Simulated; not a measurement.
# EuAgSeF (P4/nmm): melt, quench and glass, part 4 of 4

What does a liquid and a glass of the formula of EuAgSeF (P4/nmm) look like? Random packing, a short run at 2530 K, a quench and a relaxation.

DFT PBEsol, scalar-relativistic, plane waves, PAW. The steps go on from the part before.

### Step 16. The glass on a finer mesh

Input file input.yaml:

```yaml
crystal:
  lattice:
    - [7.0727803308, 0.0, 0.0]
    - [0.0, 7.0727803308, 0.0]
    - [0.0, 0.0, 7.0727803308]
  atoms:
    - { symbol: Ag, position: [0.1507300139, 0.2202428863, 0.7977615758] }
    - { symbol: Ag, position: [0.0442156952, 0.9150363827, 0.6200060263] }
    - { symbol: Ag, position: [0.5063530063, 0.2126143812, 0.9466119503] }
    - { symbol: Ag, position: [0.3690742431, 0.0858689901, 0.5100820176] }
    - { symbol: Eu, position: [0.9651959212, 0.8335408882, 0.0530683684], spin: 6.93 }
    - { symbol: Eu, position: [0.8593272261, 0.318514052, 0.4033338684], spin: 7.01 }
    - { symbol: Eu, position: [0.3443735638, 0.5328262486, 0.2961770691], spin: 6.94 }
    - { symbol: Eu, position: [0.4651790688, 0.6876364359, 0.7805406676], spin: 6.97 }
    - { symbol: F, position: [1.0207547585, 0.6033046952, 0.2746102705] }
    - { symbol: F, position: [0.579617943, 0.51570467, 0.5195189065] }
    - { symbol: F, position: [0.2898603715, 0.7487667237, 0.056640756] }
    - { symbol: F, position: [0.8165000428, 0.0278373428, 0.2558489424] }
    - { symbol: Se, position: [0.6845479904, 0.5038607701, 1.0585564285], spin: -0.12 }
    - { symbol: Se, position: [0.6837694008, 0.0237541466, 0.6962294261] }
    - { symbol: Se, position: [0.2185039057, 0.1699555511, 0.1819455542] }
    - { symbol: Se, position: [0.1011291538, 0.5583919787, 0.6755298212] }
basis:
  ecutwfc: 420
kpoints:
  mp_grid: { grid: [2, 2, 2] }
hamiltonian:
  xc: pbesol
scf:
  occupations: { method: gaussian, width: 0.05 }
  lower_state_search: "off"
  n_extra_bands: 112
output:
  forces: true
  stress: true
  eigenvalues: true
  populations: true
  hubbard: { sites: [{ species: Eu, l: f }] }
  dos: { projected: true, de: 0.05 }
  bader: true
magnetization:
  spin_polarized: true
checkpoint:
  read: start.run
  write: ck
  compress: false
  write_wavefunctions: false
  write_every: 100000
```

It reads its starting density from start.run, saved by an earlier run on this cell.

On the command line:

```console
> dft run input.yaml --threads 8 --pin off --max-ram 14336MiB --backend cpu --events-out ev --progress --plain --runs-dir out
```

The program printed:

```text
Warning: checkpoint.read: spin seed differs: saved f5846491075e…, current 9d66a904b2ce…; the loaded state replaces the seed-built initial guess (but the starting_ns of a DFT+U solve that opens without the state's occupation matrices), so the run may converge into the producing seed's basin, or, where the symmetry group that follows from this deck's starting moments and starting_ns does not hold the saved magnetisation, lose that magnetisation at its first build. Where atoms have moved since the state was saved, this difference can also decide whether moments are moved with them. A self-consistent run of this deck without the state starts from its starting moments and, under a DFT+U term, its starting_ns
Warning: RAYON_NUM_THREADS=8 ignored (pool sized by the plan → 8); use --threads N
Eu: projections on atomic orbitals take those of the free atom [Kr 4d10] 4f7 5s2 5p6 5d0 6s2, of charge +0.00 (hamiltonian.pseudopotentials.projection_atoms); the dataset's partial waves leave at most 1.0e-3 of an orbital's norm unspanned inside its sphere
scf.n_extra_bands = 112 over 118 filled bands (N_el = 236.0): the run solves 230 bands
[... 9 set-up lines as earlier in the session ...]
Crystal: 16 atoms, lattice volume = 353.810 Å³
Basis set: ecut = 420 eV, 6931 PW (Γ), exchange–correlation on 96×96×96 points (8 copies of the dense FFT grid, shifted against one another)
Bands: 230, of which v1, the nominal top of the filled ones, is band 118 counted from 1 (117 counted from 0)
[... 1 set-up line as earlier in the session ...]
Space group: P1 (ITA 1), of the structure as read, at distance tolerance 7.1e-5 Å
Magnetic group: BNS 1.1 (UNI 1), of the structure as read, at distance tolerance 7.1e-5 Å
k-points: 8
[... 13 set-up lines as earlier in the session ...]
Initial density: read from a saved state, or passed on in memory by an earlier SCF of this step, an earlier step, the calling program or the single point that the run made first
Stability of the state it starts from, as read at its close in the collinear treatment: not read negative (Ritz values of 1 − χ₀K, real part plus size of imaginary part, from 0.90 to 0.93, by its mixing steps under no symmetry); its run was given moments
Starting moments: Σ|m| = 27.97 μB on 5 of 16 sites; this step starts from the density that it was given
[... 2 set-up lines as earlier in the session ...]
iter 1 solved again at ethr=2.34e-3 eV; its pass at ethr=3.10e-3 eV (dr2=5.52e0 eV) is discarded
SCF iter   1: F=—  HF=-89663.400324 eV  |F-HF|=—  |Δ(HF+E_count)|=         —  Δρ=3.11e-2 (↑3.11e-2 ↓5.48e-3)  dr2=5.51e0  dr2_m=7.82e-1  M=27.728 μB ∫|m|=28.185 μB  β_m=0.30  ethr=2.34e-3  ⟨swp⟩=5.4  Hψ=20912  notcnv=0
preconditioner: auto → Resta (q_TF=auto, 2.550 Å⁻¹)  ε∞=3.0  [insulator: Δε(μ)=0.071 eV  Ē_g=17.621 eV  σ=0.050 eV  W_gap=0.66  n_scr=92 (ndim 8)  ℏωp=24.7 eV  f_vac=0.112  D(μ)=7.22/eV (n_scr^D=32)  ε∞_Penn≈3.0]
spin=Collinear: Resta preconditioning applied to the charge; magnetization (m = ρ↑ − ρ↓) channel mixes plain (no charge-response kernel on spin).
SCF iter   2: F=—  HF=-89663.612923 eV  |F-HF|=—  |Δ(HF+E_count)|=   2.13e-1  Δρ=7.78e-2 (↑7.78e-2 ↓3.48e-3)  dr2=2.61e1  dr2_m=4.85e0  M=26.000 μB ∫|m|=26.426 μB  β_m=0.14  ethr=2.33e-3  ⟨swp⟩=4.9  Hψ=7735  notcnv=0  defer=2  recentre
preconditioner: auto → Kerker (q_TF=auto, 2.550 Å⁻¹)  [metal: Δε(μ)=0.010 eV  Ē_g=17.615 eV  σ=0.050 eV  W_gap=0.11  n_scr=92 (ndim 8)  ℏωp=24.7 eV  f_vac=0.111  D(μ)=33.02/eV (n_scr^D=436)]
spin=Collinear: Kerker preconditioning applied to the charge; magnetization (m = ρ↑ − ρ↓) channel mixes plain (no charge-response kernel on spin).
SCF iter   3: F=—  HF=-89663.178407 eV  |F-HF|=—  |Δ(HF+E_count)|=   4.35e-1  Δρ=2.41e-2 (↑2.41e-2 ↓2.37e-3)  dr2=2.66e0  dr2_m=4.74e-1  M=26.864 μB ∫|m|=27.467 μB  β_m=0.15  ethr=2.33e-3  ⟨swp⟩=2.5  Hψ=4848  notcnv=0  defer=1492
SCF iter   4: F=—  HF=-89663.081825 eV  |F-HF|=—  |Δ(HF+E_count)|=   9.66e-2  Δρ=4.17e-2 (↑4.17e-2 ↓1.82e-3)  dr2=7.60e0  dr2_m=1.41e0  M=26.715 μB ∫|m|=27.284 μB  β_m=0.10  ethr=1.13e-3  ⟨swp⟩=2.5  Hψ=5693  notcnv=0  defer=1480  recentre
SCF iter   5: F=—  HF=-89663.009495 eV  |F-HF|=—  |Δ(HF+E_count)|=   7.23e-2  Δρ=2.19e-2 (↑2.19e-2 ↓1.89e-3)  dr2=2.14e0  dr2_m=3.94e-1  M=26.744 μB ∫|m|=27.333 μB  β_m=0.16  ethr=1.13e-3  ⟨swp⟩=2.2  Hψ=4628  notcnv=0  defer=1492
SCF iter   6: F=—  HF=-89662.953134 eV  |F-HF|=—  |Δ(HF+E_count)|=   5.64e-2  Δρ=3.60e-2 (↑3.60e-2 ↓1.55e-3)  dr2=5.46e0  dr2_m=1.04e0  M=26.474 μB ∫|m|=27.134 μB  β_m=0.13  ethr=9.06e-4  ⟨swp⟩=2.9  Hψ=4830  notcnv=0  defer=1490  recentre
SCF iter   7: F=—  HF=-89662.886941 eV  |F-HF|=—  |Δ(HF+E_count)|=   6.62e-2  Δρ=8.92e-3 (↑8.92e-3 ↓1.48e-3)  dr2=4.70e-1  dr2_m=6.48e-2  M=26.758 μB ∫|m|=27.397 μB  β_m=0.18  ethr=9.06e-4  ⟨swp⟩=2.9  Hψ=5760  notcnv=0  defer=1472
SCF iter   8: F=—  HF=-89663.190598 eV  |F-HF|=—  |Δ(HF+E_count)|=   3.04e-1  Δρ=7.10e-2 (↑7.10e-2 ↓1.66e-3)  dr2=2.17e1  dr2_m=4.09e0  M=26.250 μB ∫|m|=26.778 μB  β_m=0.36  ethr=1.99e-4  ⟨swp⟩=3.2  Hψ=5304  notcnv=0  defer=1472  recentre
SCF iter   9: F=—  HF=-89662.888641 eV  |F-HF|=—  |Δ(HF+E_count)|=   3.02e-1  Δρ=2.03e-2 (↑2.03e-2 ↓8.64e-4)  dr2=1.83e0  dr2_m=3.34e-1  M=26.754 μB ∫|m|=27.386 μB  β_m=0.34  ethr=1.99e-4  ⟨swp⟩=3.7  Hψ=6209  notcnv=0  defer=1487
[... 18 lines left out ...]
SCF iter  28: F=—  HF=-89662.852482 eV  |F-HF|=—  |Δ(HF+E_count)|=   2.08e-6  Δρ=1.72e-4 (↑1.72e-4 ↓8.00e-6)  dr2=1.27e-4  dr2_m=2.42e-5  M=26.629 μB ∫|m|=27.288 μB  β_m=0.21  ethr=9.85e-9  ⟨swp⟩=1.5  Hψ=2268  notcnv=0  defer=1474  recentre
SCF iter  29: F=—  HF=-89662.852480 eV  |F-HF|=—  |Δ(HF+E_count)|=   1.30e-6  Δρ=9.48e-5 (↑9.48e-5 ↓6.49e-6)  dr2=3.86e-5  dr2_m=7.33e-6  M=26.628 μB ∫|m|=27.287 μB  β_m=0.13  ethr=9.85e-9  ⟨swp⟩=1.2  Hψ=2211  notcnv=0  defer=1474
SCF iter  30: F=—  HF=-89662.852480 eV  |F-HF|=—  |Δ(HF+E_count)|=   1.33e-7  Δρ=2.23e-5 (↑2.23e-5 ↓5.13e-6)  dr2=3.22e-6  dr2_m=3.81e-7  M=26.628 μB ∫|m|=27.287 μB  β_m=0.15  ethr=9.85e-9  ⟨swp⟩=1.0  Hψ=2206  notcnv=0  defer=1474
SCF iter  31: F=—  HF=-89662.852480 eV  |F-HF|=—  |Δ(HF+E_count)|=   2.14e-7  Δρ=1.23e-5 (↑1.23e-5 ↓4.05e-6)  dr2=1.25e-6  dr2_m=1.17e-7  M=26.628 μB ∫|m|=27.287 μB  β_m=0.24  ethr=1.36e-9  ⟨swp⟩=1.0  Hψ=2206  notcnv=0  defer=1474
SCF iter  32: F=—  HF=-89662.852481 eV  |F-HF|=—  |Δ(HF+E_count)|=   2.08e-7  Δρ=4.48e-5 (↑4.48e-5 ↓2.68e-6)  dr2=8.74e-6  dr2_m=1.63e-6  M=26.628 μB ∫|m|=27.287 μB  β_m=0.17  ethr=5.31e-10  ⟨swp⟩=1.0  Hψ=2206  notcnv=0  defer=1474  recentre
SCF iter  33: F=—  HF=-89662.852481 eV  |F-HF|=—  |Δ(HF+E_count)|=   6.39e-8  Δρ=2.58e-5 (↑2.58e-5 ↓2.85e-6)  dr2=3.04e-6  dr2_m=5.33e-7  M=26.628 μB ∫|m|=27.287 μB  β_m=0.12  ethr=5.31e-10  ⟨swp⟩=1.5  Hψ=2422  notcnv=0  defer=1474
SCF iter  34: F=—  HF=-89662.852481 eV  |F-HF|=—  |Δ(HF+E_count)|=   3.71e-8  Δρ=2.51e-5 (↑2.51e-5 ↓1.98e-6)  dr2=2.87e-6  dr2_m=5.10e-7  M=26.628 μB ∫|m|=27.287 μB  β_m=0.08  ethr=5.31e-10  ⟨swp⟩=1.0  Hψ=2206  notcnv=0  defer=1474
SCF iter  35: F=—  HF=-89662.852481 eV  |F-HF|=—  |Δ(HF+E_count)|=   7.12e-9  Δρ=3.02e-6 (↑3.02e-6 ↓1.69e-6)  dr2=1.70e-7  dr2_m=5.90e-9  M=26.628 μB ∫|m|=27.287 μB  β_m=0.11  ethr=5.31e-10  ⟨swp⟩=1.0  Hψ=2206  notcnv=0  defer=1474
SCF iter  36: F=—  HF=-89662.852481 eV  |F-HF|=—  |Δ(HF+E_count)|=   1.29e-8  Δρ=5.73e-6 (↑5.73e-6 ↓1.44e-6)  dr2=2.41e-7  dr2_m=2.40e-8  M=26.628 μB ∫|m|=27.287 μB  β_m=0.16  ethr=7.20e-11  ⟨swp⟩=1.0  Hψ=2206  notcnv=0  defer=1474
SCF iter  37: F=-89662.852481 eV  HF=-89662.852481 eV  |F-HF|=6.33e-8  |Δ(HF+E_count)|=   9.28e-9  Δρ=3.79e-6 (↑3.79e-6 ↓1.05e-6)  dr2=9.75e-8  dr2_m=1.18e-8  M=26.628 μB ∫|m|=27.287 μB  ethr=4.24e-11  ⟨swp⟩=10.1  Hψ=22134  notcnv=0
SCF 1 converged in 37 iterations: F = -89662.852481 eV  dr2 = 9.75e-8
SCF converged after 37 iterations
Magnetization: 26.6276 μB (131.3138 up, 104.6862 down)
Absolute magnetization: 27.2784 μB (∫|ρ↑−ρ↓|, with the PAW one-centre terms)
Spin contamination: 0.2130 ħ² per cell (⟨S²⟩ above its minimum at these occupations)
Per-site moments (μB) at R_I (Å): [(-0.007973749625744441, 1.0589666292234376), (-0.007884168695649393, 1.0660629143965437), (-0.011550032316194943, 1.0483183422604796), (-0.0016774505692235427, 1.0815136556095812), (6.357185087235784, 0.927118212528534), (6.421151903795418, 0.9591457823617227), (6.359487931971995, 0.9476991455795314), (6.393269832068787, 0.9707276070444861), (-0.010009432586789576, 0.9461784969557238), (-0.011650704294037856, 0.9476991455795314), (-0.00980824968091508, 0.9542554580075759), (-0.01215601002231616, 0.927118212528534), (-0.05334241973799434, 1.0483183422604796), (-0.030308992088919528, 1.0512644461201857), (-0.03380564926617402, 1.0815136556095812), (-0.052248631794673456, 1.0589666292234376)]
Free energy (F): -89662.852481 eV
Harris-Foulkes:  -89662.852481 eV  (|F-HF|=6.33e-8)
Internal energy: -89662.820369 eV  (E = F + TS)
E sigma→0 (E₀):  -89662.836425 eV
Entropy (-TS):   -0.032112 eV (-2.007 meV/atom)
Fermi energy:    10.078759 eV
--- Per-component energies (eV) ---
  E_band       = -3014.155158
  E_kinetic    = 4839.408989
  E_local      = -33075.307369  (includes V_loc(G=0)·N_el)
  E_nonlocal   = 125.520100
  E_hartree    = 14782.044331
  E_xc         = -2177.073583
  E_vxc        = -2558.599994  (∫ρ·V_xc dr)
  E_paw        = -48717.167100  (= ΣΔE_a)
  E_vpaw       = -1909.280945  (= ΣTr[D̂ρ^β])
  E_aug_tail   = 0.006859  (compensation charges beyond the density's cutoff)
  E_ewald      = -25448.094448
  E_core_change = 7.841853  (= ΣΔE_core)
  E_smearing   = -0.032112  (= −TS)
  E_closure    = -0.000000  (closes the sum)
  Σ components = -89662.852481   (vs F -89662.852481, Δ=0.00e0)
--- Forces (eV/Å), atoms counted from 1 ---
  atom   1  Ag    -0.13642917     0.43430340     0.45953905
  atom   2  Ag    -0.38639491    -0.41600583    -0.32393916
  atom   3  Ag     0.07137326    -0.16073584     0.17686688
  atom   4  Ag     0.27504494    -0.14708568    -0.23300051
  atom   5  Eu    -0.06386611    -0.07994936     0.04343242
  atom   6  Eu    -0.20820147     0.17465835    -0.17086150
  atom   7  Eu    -0.10699282     0.28228242    -0.10974676
  atom   8  Eu     0.11420211     0.12295392     0.20606745
  atom   9  F      0.06044459     0.03716758    -0.06058981
  atom  10  F      0.21213905    -0.11147174     0.13930206
  atom  11  F      0.00580967     0.00788510    -0.12847107
  atom  12  F     -0.13494469     0.08682897     0.01783823
  atom  13  Se     0.15543824     0.04808995    -0.00051972
  atom  14  Se     0.19689251     0.10932606    -0.13831197
  atom  15  Se     0.10457025    -0.17979709     0.11092404
  atom  16  Se    -0.15899234    -0.20885191     0.01146937
  max |Σ_I F_I| component: 4.02e-4 eV/Å
--- Stress (GPa, compression-positive) ---
        0.821203       1.087152       0.974428
        1.087154       0.272717       0.167406
        0.974429       0.167408       0.770032
  P = ⅓ Tr σ = 0.6213 GPa (6.213 kbar)
--- Band table (eV; the first three rows and the last of 16) ---
  k-point 0 ↑: bands = ["-81.8019", "-81.7768", "-81.6667", "-81.4676", "-45.3636", "-45.3587", "-45.3182", "-45.3038", "-45.2821", "-45.2570", "-45.1908", "-45.1850", "-45.1472", "-45.0082", "-45.0041", "-44.9533", "-37.5949", "-37.5840", "-37.5435", "-37.4805", "-37.4797", "-37.4782", "-37.4653", "-37.4260", "-37.3606", "-37.3546", "-37.2073", "-37.1799", "-37.1608", "-37.0830", "-37.0800", "-36.7778", "-36.7600", "-36.7457", "-36.7041", "-36.7000", "-31.0673", "-31.0332", "-30.9944", "-30.9612", "-14.5539", "-14.1850", "-14.0703", "-13.5411", "-9.9673", "-9.8490", "-9.8342", "-9.8035", "-9.7935", "-9.7826", "-9.7425", "-9.6998", "-9.6533", "-9.4430", "-9.2337", "-9.0317", "-2.9333", "-2.6575", "-2.4959", "-2.0481", "3.4408", "3.7709", "3.8102", "4.0098", "4.1178", "4.2581", "4.3080", "4.4022", "4.5103", "4.5429", "4.5804", "4.6644", "4.7397", "4.7953", "4.8907", "4.9581", "4.9967", "5.1155", "5.1420", "5.2112", "5.2900", "5.6016", "5.6642", "5.7244", "5.8541", "5.9535", "6.0418", "6.1333", "6.2063", "6.3135", "6.3587", "6.4086", "6.7125", "6.7376", "7.0270", "7.3800", "7.5790", "7.7529", "7.8229", "7.9486", "8.1332", "8.2879", "8.3793", "8.7934", "8.8764", "9.7747", "9.7979", "9.8121", "9.8221", "9.8241", "9.8356", "9.8424", "9.8502", "9.8654", "9.8666", "9.8743", "9.8795", "9.8907", "9.8926", "9.9023", "9.9110", "9.9188", "9.9297", "9.9342", "9.9486", "9.9608", "9.9679", "9.9849", "9.9942", "10.0199", "10.0326", "10.0654", "10.1651", "11.4319", "11.7652", "12.0037", "12.8544", "12.9569", "13.1666", "13.4551", "13.5027", "13.6720", "13.9445", "13.9836", "14.0892", "14.2158", "14.3282", "14.5281", "14.5976", "14.6736", "14.8254", "14.8836", "15.2157", "15.4015", "15.5813", "15.7541", "15.8828", "16.1706", "16.2388", "16.5341", "16.6707", "16.9658", "17.0732", "17.8988", "18.0039", "18.0703", "18.4509", "18.5484", "18.6424", "18.7313", "19.1359", "19.1852", "19.6460", "19.7277", "19.9274", "20.2330", "20.3426", "20.4052", "20.6320", "21.1195", "21.1269", "21.3197", "21.5120", "22.0051", "22.1652", "22.2178", "22.6163", "22.8629", "22.9386", "23.1330", "23.5538", "23.7436", "23.8157", "24.1569", "24.2354", "24.4403", "24.5780", "24.7337", "24.7540", "24.8892", "25.2122", "25.3319", "25.5070", "25.6260", "25.8951", "26.0542", "26.2605", "26.3383", "26.8828", "27.0490", "27.1853", "27.4881", "27.6674", "27.6914", "28.0358", "28.1280", "28.2763", "28.5151", "28.5779", "28.7235", "28.9130", "29.0576", "29.1118", "29.3735", "29.5487", "29.5868", "29.7022", "29.8351", "30.0053", "30.2457"]
[... 3 lines left out ...]
--- Löwdin populations: 16 sites ---
  site symbol       q [e]    m [muB]
     0     Ag     18.5807    -0.0098
     1     Ag     18.5659    -0.0095
     2     Ag     18.4359    -0.0057
     3     Ag     18.5342    -0.0034
     4     Eu     16.4486     6.7072
     5     Eu     16.4987     6.7375
     6     Eu     16.5492     6.7073
     7     Eu     16.7221     6.7390
     8      F      7.3719    -0.0040
     9      F      7.3765    -0.0069
    10      F      7.3597    -0.0044
    11      F      7.4104    -0.0064
    12     Se     16.3063    -0.0861
    13     Se     16.4453    -0.0477
    14     Se     16.3797    -0.0516
    15     Se     16.3873    -0.0834
  spilling = 0.002660 (of n_electrons = 236.000000)
--- Bader charges: 16 sites ---
  site symbol  charge [e]  shift [e]    m [muB]
     0     Ag      0.0443     0.0009     0.0030
     1     Ag     -0.0145     0.0008     0.0108
     2     Ag      0.1582     0.0024    -0.0021
     3     Ag      0.0421     0.0011     0.0223
     4     Eu      1.6940     0.0006     6.6568
     5     Eu      1.6675     0.0002     6.6831
     6     Eu      1.6286     0.0006     6.6440
     7     Eu      1.5608     0.0003     6.6580
     8      F     -0.8082     0.0004     0.0081
     9      F     -0.8147     0.0004     0.0131
    10      F     -0.8089     0.0005     0.0103
    11      F     -0.8001     0.0004     0.0032
    12     Se     -1.0455     0.0010    -0.0300
    13     Se     -0.7887     0.0017    -0.0094
    14     Se     -0.8018     0.0010    -0.0127
    15     Se     -0.9131     0.0015    -0.0310
  estimated error of the sums over rays = 6.1e-4 e
--- Occupation matrices: 4 shells (Löwdin-built; ε = 2.00e-2, provisional) ---
  Eu4 f_4F: site group C1 (1)
  Eu4 f_4F up     Tr n = 6.6695  λ = 0.825 0.940 0.956 0.978 0.988 0.989 0.995  [xyz 0.33 A(1.00) | 2× xz2 0.26 A(1.00) | 4× z3 0.22 A(1.00)]
  Eu4 f_4F dn     Tr n = 0.0579  λ = 0.004 0.005 0.006 0.007 0.008 0.012 0.016  [7× z3 0.14 A(1.00)]
  Eu5 f_4F: site group C1 (1)
  Eu5 f_4F up     Tr n = 6.6966  λ = 0.842 0.932 0.960 0.981 0.992 0.994 0.995  [xyz 0.53 A(1.00) | y(3x2-y2) 0.30 A(1.00) | z3 0.69 A(1.00) | 4× yz2 0.24 A(1.00)]
  Eu5 f_4F dn     Tr n = 0.0482  λ = 0.004 0.004 0.005 0.006 0.006 0.009 0.014  [7× z3 0.14 A(1.00)]
  Eu6 f_4F: site group C1 (1)
  Eu6 f_4F up     Tr n = 6.6512  λ = 0.817 0.937 0.960 0.971 0.983 0.989 0.993  [z(x2-y2) 0.70 A(1.00) | x(x2-3y2) 0.46 A(1.00) | 5× yz2 0.20 A(1.00)]
  Eu6 f_4F dn     Tr n = 0.0620  λ = 0.004 0.006 0.006 0.008 0.009 0.013 0.015  [7× z3 0.14 A(1.00)]
  Eu7 f_4F: site group C1 (1)
  Eu7 f_4F up     Tr n = 6.6671  λ = 0.824 0.911 0.975 0.986 0.986 0.992 0.994  [xz2 0.54 A(1.00) | x(x2-3y2) 0.53 A(1.00) | 5× z(x2-y2) 0.20 A(1.00)]
  Eu7 f_4F dn     Tr n = 0.0558  λ = 0.003 0.004 0.007 0.008 0.008 0.010 0.015  [7× z3 0.14 A(1.00)]
  Tr n, λ and their labels are of the run-group-symmetrised matrices; stabiliser: 1 of 2 elements of G0×{1,Θ} (closed), max defect 8.3e-16 at τ = 4.2e-3
```

Run time: 53 s. Hardware: 8 threads of Arm Neoverse V1, shared host; peak memory 2.8 GiB.

This gives: volume 22.113 Å³/atom, pressure 0.62 GPa, metallic, spin moments in the atoms' spheres Eu 6.36, 6.42, 6.39; Se -0.05 μB.

The density of states, summed over windows 1 eV wide (Fermi level at zero):

```tsv
from	to	up	down	Eu 4f	Ag 4d	Eu 5d	F 2p	Se 4p
-7	-6	4.00	2.88	0.07	0.11	0.65	5.57	0.18
-6	-5	12.68	13.23	0.18	8.80	1.16	12.28	2.30
-5	-4	9.87	10.02	0.06	14.32	0.37	2.80	1.69
-4	-3	7.41	7.69	0.04	11.56	0.39	0.44	1.77
-3	-2	5.46	5.01	0.16	2.49	0.92	0.33	5.51
-2	-1	4.57	5.11	0.38	1.62	0.85	0.26	6.06
-1	0	25.11	0.84	23.96	0.25	0.29	0.14	0.80
0	1	3.88	0.22	3.17	0.07	0.13	0.07	0.34
1	2	2.26	1.99	0.11	0.14	1.33	0.07	0.51
2	3	3.39	2.18	0.14	0.09	2.92	0.13	0.39
3	4	5.46	5.74	1.24	0.11	6.12	0.22	0.67
4	5	7.29	30.63	25.16	0.09	7.78	0.35	0.77
5	6	5.09	6.99	0.84	0.05	6.17	0.24	0.75
```

The projection uses the shells of the potentials' files: it has no valence p orbitals on Ag, so such weight is missing from the shares.

### Step 17. Results

This closing draws on all 4 parts.

| quantity | value |
| --- | --- |
| liquid: length | 144 steps of 2 fs |
| liquid: temperature, first and last step | 2372 and 2308 K |
| liquid: temperature, second half | mean 2124 K, from 1324 to 2922 K |
| liquid: potential energy, second half | +120 meV/atom from this run's first step |
| quench: length | 120 steps of 2 fs |
| quench: temperature, first and last step | 2372 and 373 K |
| quench: temperature, second half | mean 907 K, from 353 to 1675 K |
| quench: potential energy, second half | -115 meV/atom from this run's first step |
| glass over crystal | +196 meV/atom |
| volume of glass over crystal | 1.178 |
| gap on the mesh, glass and crystal | none (metal), none (metal) |

**Reading.** Liquid: Against a set 2530 K the second half averages 2124 K with a spread of 366 K (in equilibrium 16 atoms would scatter by about 516 K, over a far longer run). Over the second half F atoms stand 0.9 Å (root mean square) from where they began, and the farthest move is 1.7 Å. No element travels much more than 1 Å, so the liquid hasn't yet diffused. Quench: Under a schedule from 2530 to 300 K over 240 fs, the atoms average 497 K over the last tenth of the run. Such a rate, of order 10^16 K/s, is far beyond any furnace or quench, and the atoms lag the set-point. Over the second half Se atoms stand 0.7 Å (root mean square) from where they began, and the farthest move is 1.2 Å. The glass lies 196 meV/atom above the crystal at +17.8 % in volume. It was relaxed at the zone centre and read on a 2×2×2 mesh, where it is no exact minimum (largest force component 0.46 eV/Å), and it is one small sample. The runs last under a picosecond at the zone centre alone, so the structures keep a memory of the random packing. No Hubbard term acts on the 4f shell of Eu, so its valence, moment and levels hold for this functional alone. The electronic state reached may lie above the lowest one, which would shift these energies. Spin–orbit coupling is left out.
